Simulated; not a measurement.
# GeSb2Te4: structure and electronic properties

This session takes GeSb2Te4 and sets out to find the equilibrium cell, see whether it has a gap, which orbitals make up the states near it and how charge is shared and compare with the cell as listed.

Method: DFT PBE, scalar-relativistic, plane waves, PAW.

## Step 1: The structure to begin with

It takes space group I-4m2 (No. 119, tetragonal). Conventional cell: a = 6.119 Å, b = 6.119 Å, c = 12.103 Å, α = 90.00°, β = 90.00°, γ = 90.00°. Around Ge (site symmetry -4m2) lie 6 Te at 3.00 to 3.06 Å. Around Sb (site symmetry -4m2) lie 6 Te at 3.05 to 3.06 Å. Te (site symmetry 2mm) has 3 Sb at 3.05 to 3.06 Å and 2 Ge at 3.06 Å as nearest neighbours. Te (site symmetry 2mm) has 1 Ge at 3.00 Å and 3 Sb at 3.05 to 3.06 Å as nearest neighbours.

Coordinates:

```
Ge Sb Te
1.0
    -3.05958    3.05958    6.05142
     3.05958   -3.05958    6.05142
     3.05958    3.05958   -6.05142
Ge Sb Te
1 2 4
Cartesian
  0.0000 0.0000 0.0000
  0.0000 0.0000 6.0514
  3.0596 0.0000 3.0257
  0.0000 3.0596 0.0196
  0.0000 0.0000 3.0035
  0.0000 3.0596 6.0318
  0.0000 0.0000 9.0994
```

The structure comes from the Materials Project (structure only).

## Step 2: A first look at the start

File input.yaml:

```yaml
crystal:
  lattice:
    - [-3.059575, 3.059575, 6.051415]
    - [3.059575, -3.059575, 6.051415]
    - [3.059575, 3.059575, -6.051415]
  atoms:
    - { symbol: Ge, position: [0.0, 0.0, 0.0] }
    - { symbol: Sb, position: [0.5, 0.5, 0.0] }
    - { symbol: Sb, position: [0.25, 0.75, 0.5] }
    - { symbol: Te, position: [0.50162, 0.00162, 0.5] }
    - { symbol: Te, position: [0.248162, 0.248162, 0.0] }
    - { symbol: Te, position: [0.99838, 0.49838, 0.5] }
    - { symbol: Te, position: [0.751838, 0.751838, 0.0] }
basis:
  ecutwfc: 420
kpoints:
  mp_grid: { grid: [4, 4, 4] }
hamiltonian:
  xc: pbe
scf:
  occupations: { method: gaussian, width: 0.1 }
output:
  forces: true
  stress: true
  eigenvalues: true
```

Started as:

```
$ dft run input.yaml --threads 2 --pin off --max-ram 5120MiB --backend cpu --events-out ev --progress --plain --runs-dir out
```

Standard output, shortened:

```text
[...]
SCF converged after 7 iterations
Free energy (F): -45183.782077 eV
[...]
E sigma→0 (E₀):  -45183.775419 eV
Entropy (-TS):   -0.013315 eV (-1.902 meV/atom)
Fermi energy:    8.173742 eV
[...]
--- Forces (eV/Å), atoms counted from 1 ---
  atom   1  Ge    -0.00000000    -0.00000000     0.00000000
  atom   2  Sb     0.00000000    -0.00000000    -0.00000000
  atom   3  Sb     0.00000000    -0.00000000     0.00000000
  atom   4  Te    -0.00000000     0.00000000     0.00763969
  atom   5  Te     0.00000000    -0.00000000    -0.08683698
  atom   6  Te    -0.00000000    -0.00000000    -0.00763969
  atom   7  Te    -0.00000000    -0.00000000     0.08683698
[...]
--- Stress (GPa, compression-positive) ---
        0.089798      -0.000000       0.000000
       -0.000000       0.089798      -0.000000
        0.000000      -0.000000       0.012289
  P = ⅓ Tr σ = 0.0640 GPa (0.640 kbar)
--- Band table (eV; the first three rows and the last of 13) ---
[...]
```

Wall time 7.2 s (2 threads of Arm Neoverse V2, shared host); peak memory 0.57 GiB.

From the probe: pressure 0.1 GPa, largest force 0.09 eV/Å, gap on this mesh none (metal). By this gap the next run takes a mesh of 8×8×8.

[end of part 1 of 4]
